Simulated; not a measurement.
Here is a calculation.

The input input.yaml:

```yaml
crystal:
  lattice:
    - [2.039287189, 1.1773830075, 6.6225889442]
    - [-2.039287189, 1.1773830075, 6.6225889442]
    - [0.0, -2.3547660151, 6.6225889442]
  atoms:
    - { symbol: Pb, position: [0.5, 0.5, 0.5] }
    - { symbol: Cd, position: [0.0, 0.0, 0.0] }
    - { symbol: S, position: [0.258722, 0.258722, 0.258722] }
    - { symbol: S, position: [0.741278, 0.741278, 0.741278] }
hamiltonian:
  xc: pbesol
  pseudopotentials: { kind: paw }
kpoints:
  mp_grid: { grid: [8, 8, 8] }
scf:
  occupations: { method: fermi_dirac, width: 0.05 }
output:
  forces: true
  stress: true
  eigenvalues: true
relax:
  f_tol: 0.01
  max_steps: 40
  cell: { stress_tol: 0.05 }
```

Potentials or basis: built-in PAW.

The run is started by

```sh
$ dft run input.yaml --threads 2 --pin off --max-ram 5632MiB --backend cpu --events-out ev --progress --plain --runs-dir out
```

Question: What does it give for the relaxed cell?

Answer: a = 6.911 Å, b = 6.911 Å, c = 6.911 Å, α = 33.62°, β = 33.62°, γ = 33.62°.

Question: Predict the relaxed volume.

Answer: 22.53 Å³/atom.

Question: What does it give for the space group after relaxing (to 0.05 Å)?

Answer: R-3m (No. 166).

Question: Estimate the band gap on the k mesh.

Answer: 0.78 eV, indirect (least direct gap 1.05 eV).

Final structure:
```yaml
crystal:
  lattice:
    - [1.99852, 1.15385, 6.51415]
    - [-1.99852, 1.15385, 6.51415]
    - [0.00000, -2.30769, 6.51415]
  atoms:
    - { symbol: Pb, position: [0.50000, 0.50000, 0.50000] }
    - { symbol: Cd, position: [0.00000, 0.00000, 0.00000] }
    - { symbol: S, position: [0.25909, 0.25909, 0.25909] }
    - { symbol: S, position: [0.74091, 0.74091, 0.74091] }
```

Caveat: the plane-wave basis is chosen anew once the cell has moved, so the energies of steps on either side of that aren't comparable; spin-orbit coupling is left out, which as a rule narrows the gap of such compounds by several tenths of an eV; the PAW data sets come from PBE, with cores solved anew for the run's functional, which leaves a small shift of forces and pressure. A k mesh can miss the band edges.

The PBEsol cell relaxation behind this (4 atoms in its input) needed 26 s on 2 threads of Arm Neoverse V1, with a peak memory of 0.48 GiB. The host was shared, and the program was a development build.
